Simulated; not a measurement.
The system is TaNbCN.

```
Ta Nb N C
1.0
     1.58245    0.91363    5.19178
    -1.58245    0.91363    5.19178
     0.00000   -1.82726    5.19178
Ta Nb N C
1 1 1 1
Direct
  0.25590 0.25590 0.25590
  0.74245 0.74245 0.74245
  0.50393 0.50393 0.50393
  0.99772 0.99772 0.99772
```

The cell comes from a database or a generator and needn't be the stable form of this composition.

- Program: an electronic-structure code
- Task: relaxation of cell and atoms
- Functional: PBEsol
- Dispersion: D3(BJ)-ATM
- Potentials or basis: built-in PAW
- Cutoff: 420 eV (not typed: the program's choice for these potentials)
- k mesh: 10 × 10 × 10
- Occupations: fermi-dirac, width 0.05 eV
- Spin: no spin polarisation

At the start: volume 11.26 Å³/atom.

**Question.** How do energy, volume and symmetry change on relaxing?

**Answer.** It ends after 10 steps and the volume is 10.64 Å³/atom (-5.5 %); space group R3m (No. 160, to 0.05 Å).

The path:
```tsv
step	energy change (eV)	largest force (eV/Å)	volume (Å³)
1	0.0000	0.1975	45.04
2	-0.0976	0.1104	41.26
3	-0.1401	0.0725	42.71
4	-0.1409	0.0376	42.60
5	-0.1410	0.0153	42.58
6	-0.1410	0.0166	42.59
7	-0.1410	0.0052	42.59
8	-0.1366	0.0046	42.59
9	-0.1367	0.0002	42.57
10	-0.1367	0.0001	42.57
```

Final structure:
```yaml
crystal:
  lattice:
    - [1.55531, 0.89796, 5.08011]
    - [-1.55531, 0.89796, 5.08011]
    - [0.00000, -1.79592, 5.08011]
  atoms:
    - { symbol: Ta, position: [0.25511, 0.25511, 0.25511] }
    - { symbol: Nb, position: [0.74396, 0.74396, 0.74396] }
    - { symbol: N, position: [0.50228, 0.50228, 0.50228] }
    - { symbol: C, position: [0.99865, 0.99865, 0.99865] }
```

Caveat: the plane-wave basis is chosen anew once the cell has moved, so the energies of steps on either side of that aren't comparable; the pressure holds a Pulay correction of +0.4 GPa for the finite cutoff; pairwise dispersion overbinds metals, which lowers pressure and volume; the PAW data sets come from PBE, with cores solved anew for the run's functional, which leaves a small shift of forces and pressure.

The run behind this (4 atoms in its input) took 33 s (wall time) on 2 threads of Intel Xeon 6975P-C (Granite Rapids), with a peak memory of 0.5 GiB. The command was `dft run input.yaml --threads 2 --pin off --max-ram 5632MiB --backend cpu --events-out ev --progress --plain --runs-dir out`. The host was shared, and the program was a development build.
